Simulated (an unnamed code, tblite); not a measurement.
# BeEt2(NCMe)2 (C₈H₁₆BeN₂): which spin state is lowest

Is the singlet the ground state of BeEt2(NCMe)2 (C₈H₁₆BeN₂)? Other spin states are computed and compared level by level.

Method: as each input shows; program: unnamed code, Gaussian basis.

The runs, in order: triplet, at the geometry of the singlet (GFN1-xTB, GFN2-xTB, PBE0-D4/def2-TZVP, PBE-D4/def2-TZVP, r2SCAN-D4/def2-TZVP); the singlet's energies come from earlier runs.

2 further runs of the same task are left out: 2 set aside as unsound or not needed.

### Step 1. The relaxed structure

The geometry is that of the singlet, from an earlier relaxation (PBE-D4/def2-SVP).

27 atoms, charge 0, spin multiplicity 1.

Bond lengths: Be1–C2 1.787 Å, Be1–C9 1.787 Å, Be1–N16 1.757 Å, Be1–N22 1.757 Å, C2–C3 1.531 Å, C2–H4 1.116 Å, C2–H5 1.116 Å, C3–H6 1.116 Å, C3–H7 1.114 Å, C3–H8 1.114 Å, C9–C10 1.531 Å, C9–H11 1.116 Å, C9–H12 1.116 Å, C10–H13 1.116 Å, C10–H14 1.114 Å, C10–H15 1.114 Å, N16–C17 1.169 Å, C17–C18 1.451 Å and more. Angles: C2–Be1–C9 122.9°, C2–Be1–N16 107.3°, C2–Be1–N22 107.3°, C9–Be1–N16 107.3°, C9–Be1–N22 107.3°, N16–Be1–N22 103.1°, Be1–C2–C3 117.5°, Be1–C2–H4 107.1°, Be1–C2–H5 107.0°, C3–C2–H4 109.8°, C3–C2–H5 109.8°, H4–C2–H5 104.8°, C2–C3–H6 114.6°, C2–C3–H7 111.8°, C2–C3–H8 111.8°, H6–C3–H7 106.1°, H6–C3–H8 106.1°, H7–C3–H8 105.8° and more.

### Step 2. Triplet at the fixed geometry, GFN1-xTB

Tight binding, by tblite at 300 K electronic temperature and without a spin-polarisation term:

```python
tblite.interface.Calculator('GFN1-xTB', numbers, positions, charge=0, uhf=2).singlepoint()
```

Energy -884.0249 eV.

### Step 3. Triplet at the fixed geometry, GFN2-xTB

Tight binding, by tblite at 300 K electronic temperature and without a spin-polarisation term:

```python
tblite.interface.Calculator('GFN2-xTB', numbers, positions, charge=0, uhf=2).singlepoint()
```

Energy -859.4363 eV.

### Step 4. Triplet at the fixed geometry, PBE0-D4/def2-TZVP

File in.yaml:

```yaml
crystal:
  periodic: [false, false, false]
  atoms:
    - {symbol: Be, position_ang: [0.529245, -0.010099, 0.368434]}
    - {symbol: C, position_ang: [0.334833, -0.014801, 2.145152]}
    - {symbol: C, position_ang: [-1.091796, 0.003078, 2.701223]}
    - {symbol: H, position_ang: [0.905663, 0.859628, 2.539381]}
    - {symbol: H, position_ang: [0.880343, -0.908853, 2.531110]}
    - {symbol: H, position_ang: [-1.156168, 0.000966, 3.815640]}
    - {symbol: H, position_ang: [-1.657722, 0.900509, 2.361221]}
    - {symbol: H, position_ang: [-1.681694, -0.876910, 2.356430]}
    - {symbol: C, position_ang: [2.127088, -0.031403, -0.432344]}
    - {symbol: C, position_ang: [2.151768, -0.021579, -1.963372]}
    - {symbol: H, position_ang: [2.672824, -0.927215, -0.050772]}
    - {symbol: H, position_ang: [2.701361, 0.841147, -0.038970]}
    - {symbol: H, position_ang: [3.173934, -0.037283, -2.411702]}
    - {symbol: H, position_ang: [1.613373, -0.897727, -2.392033]}
    - {symbol: H, position_ang: [1.646045, 0.879526, -2.379920]}
    - {symbol: N, position_ang: [-0.346242, 1.382492, -0.248887]}
    - {symbol: C, position_ang: [-0.737596, 2.448227, -0.526731]}
    - {symbol: C, position_ang: [-1.206921, 3.780664, -0.859835]}
    - {symbol: H, position_ang: [-2.289974, 3.877464, -0.643940]}
    - {symbol: H, position_ang: [-1.036194, 3.998704, -1.933395]}
    - {symbol: H, position_ang: [-0.660754, 4.533922, -0.256783]}
    - {symbol: N, position_ang: [-0.388446, -1.369446, -0.261606]}
    - {symbol: C, position_ang: [-0.811251, -2.420181, -0.550283]}
    - {symbol: C, position_ang: [-1.319716, -3.734467, -0.897781]}
    - {symbol: H, position_ang: [-1.629700, -3.762195, -1.961743]}
    - {symbol: H, position_ang: [-2.191945, -3.996556, -0.265470]}
    - {symbol: H, position_ang: [-0.530358, -4.497578, -0.743036]}
basis:
  gaussian: {orbitals: def2-TZVP}
magnetization: {spin_polarized: true, initial_magnetization: 2}
hamiltonian: {xc: pbe0, dispersion: d4}
scf: {omitted_lower_state_checks: [starts]}
output: {orbitals: {seedname: orbitals}}
```

The run is started by

```bash
$ dft run in.yaml --threads 6 --pin off --events-out ev --progress --plain --max-ram 7833MiB
```

What it wrote:

```text
Functional definition: PBE0
  name "PBE0"
  cite "Adamo & Barone, J. Chem. Phys. 110, 6158 (1999) doi:10.1063/1.478522"
  cite "Perdew, Burke & Ernzerhof, Phys. Rev. Lett. 77, 3865 (1996) doi:10.1103/PhysRevLett.77.3865"
  parent pbe
  parameter a = 0.25
  parameter kappa = 0.804
  parameter beta = 0.06672455060314922
  exchange = (1 - a)*pbe_x(kappa = kappa, mu = beta*pi^2/3) + a*exact_x
  correlation = pbe_c(beta = beta)
these checks for a lower state are left out or cut short: starts
2595 factors; their error is unknown
mean field evaluation 1: about -11901.1445 eV, gradient 7.0e1 eV
mean field evaluation 2: about -11876.0977 eV, gradient 9.7e1 eV
mean field evaluation 4: about -11923.1993 eV, gradient 5.4e0 eV
mean field evaluation 8: about -11923.3556 eV, gradient 1.5e-1 eV
mean field evaluation 16: about -11923.3360 eV, gradient 7.7e-3 eV
mean field evaluation 32: about -11923.3360 eV, gradient 2.3e-4 eV
mean field -11923.33601641 eV, -438.1745166757 hartree, gradient 5.8e-6 eV, S^2 2.012396; 0 other end points of the search recorded, 0 dependent functions left out
reference -11923.33607884 eV, -438.1745189699 hartree; 42, 40 occupied and 383, 385 virtual orbitals, 2595 factors
Total energy: -11923.85925512 eV, -438.1937453436 hartree
Checks for a lower state left out: starts
```

Run time: 3.1 min. Hardware: 6 threads of Intel Xeon at 2.70GHz, shared host; peak memory 2.5 GiB.

Report: HOMO -0.97 eV, LUMO -4.23 eV (over both spins; with the spin held, an empty level of the minority spin lies below the top filled one); ⟨S²⟩ 2.012 (pure: 2.00).

### Step 5. Triplet at the fixed geometry, PBE-D4/def2-TZVP

start.molden holds the orbitals of an earlier run on this state, given as this run's starting guess.

in.yaml, as its differences from that of step 4:

```diff
@@ -31,5 +31,5 @@
 basis:
-  gaussian: {orbitals: def2-TZVP}
+  gaussian: {orbitals: def2-TZVP, initial_orbitals: start.molden}
 magnetization: {spin_polarized: true, initial_magnetization: 2}
-hamiltonian: {xc: pbe0, dispersion: d4}
+hamiltonian: {xc: pbe, dispersion: d4}
 scf: {omitted_lower_state_checks: [starts]}
```

Same command.

What it wrote:

```text
Functional definition: PBE
  name "PBE"
  cite "Perdew, Burke & Ernzerhof, Phys. Rev. Lett. 77, 3865 (1996) doi:10.1103/PhysRevLett.77.3865"
  parent pbe
  parameter kappa = 0.804
  parameter beta = 0.06672455060314922
  exchange = pbe_x(kappa = kappa, mu = beta*pi^2/3)
  correlation = pbe_c(beta = beta)
these checks for a lower state are left out or cut short: starts
2595 factors; their error is unknown
mean field evaluation 1: about -11922.4233 eV, gradient 9.1e0 eV
mean field evaluation 2: about -11922.6380 eV, gradient 2.4e-1 eV
mean field evaluation 4: about -11922.5604 eV, gradient 7.4e-3 eV
mean field evaluation 8: about -11922.5604 eV, gradient 3.0e-5 eV
mean field evaluation 16: about -11922.5604 eV, gradient 1.3e-4 eV
mean field -11922.56038223 eV, -438.1460126451 hartree, gradient 2.3e-6 eV, S^2 2.004877; 0 other end points of the search recorded, 0 dependent functions left out
reference -11922.56046338 eV, -438.1460156277 hartree; 42, 40 occupied and 383, 385 virtual orbitals, 2595 factors
Total energy: -11923.16386099 eV, -438.1681900806 hartree
Checks for a lower state left out: starts
```

It took 38 s on 6 threads of Intel Xeon at 2.70GHz, shared host; peak memory 2.6 GiB.

Report: HOMO -0.54 eV, LUMO -4.96 eV (over both spins; with the spin held, an empty level of the minority spin lies below the top filled one); ⟨S²⟩ 2.005 (pure: 2.00).

### Step 6. Triplet at the fixed geometry, r2SCAN-D4/def2-TZVP

in.yaml, as its differences from that of step 5:

```diff
@@ -33,3 +33,3 @@
 magnetization: {spin_polarized: true, initial_magnetization: 2}
-hamiltonian: {xc: pbe, dispersion: d4}
+hamiltonian: {xc: r2scan, dispersion: d4}
 scf: {omitted_lower_state_checks: [starts]}
```

The command is unchanged.

What it wrote (excerpt; [...] marks lines left out):

```text
Functional definition: r2SCAN
  name "r2SCAN"
  cite "Furness, Kaplan, Ning, Perdew & Sun, J. Phys. Chem. Lett. 11, 8208 (2020) doi:10.1021/acs.jpclett.0c02405"
  cite "Furness, Kaplan, Ning, Perdew & Sun, J. Phys. Chem. Lett. 11, 9248 (2020) doi:10.1021/acs.jpclett.0c03077"
  parent r2scan
[...]
2595 factors; their error is unknown
[...]
mean field -11931.40693550 eV, -438.4711174814 hartree, gradient 5.3e-6 eV, S^2 2.012764; 0 other end points of the search recorded, 0 dependent functions left out
reference -11931.40696197 eV, -438.4711184544 hartree; 42, 40 occupied and 383, 385 virtual orbitals, 2595 factors
Total energy: -11931.59233852 eV, -438.4779309168 hartree
Checks for a lower state left out: starts
```

Run time: 55 s. Hardware: 6 threads of Intel Xeon at 2.70GHz, shared host; peak memory 2.7 GiB.

Report: HOMO -0.54 eV, LUMO -4.78 eV (over both spins; with the spin held, an empty level of the minority spin lies below the top filled one); ⟨S²⟩ 2.013 (pure: 2.00).

### Step 7. Triplet less singlet, vertical

The singlet's energies are those of its earlier runs, whose logs aren't repeated here.

```csv
level,"triplet less singlet, vertical (kcal/mol)",time
GFN1-xTB,+81.4,-
GFN2-xTB,+63.5,-
PBE-D4/def2-TZVP,+81.7,43 s
r2SCAN-D4/def2-TZVP,+83.7,62 s
PBE0-D4/def2-TZVP,+92.3,3.4 min
```

Times add the two runs. Tight binding without a spin term can't rank spin states.

### Step 8. Results

| quantity | value |
| --- | --- |
| triplet less singlet, vertical, functionals in def2-TZVP | +81.7 (PBE-D4) to +92.3 kcal/mol (PBE0-D4) |

All functionals put the triplet above the singlet, over a spread of 10.6 kcal/mol. The checks for a lower triplet were left out, so another state of that spin may lie lower. These are electronic energies, without zero-point motion, entropy or surroundings.
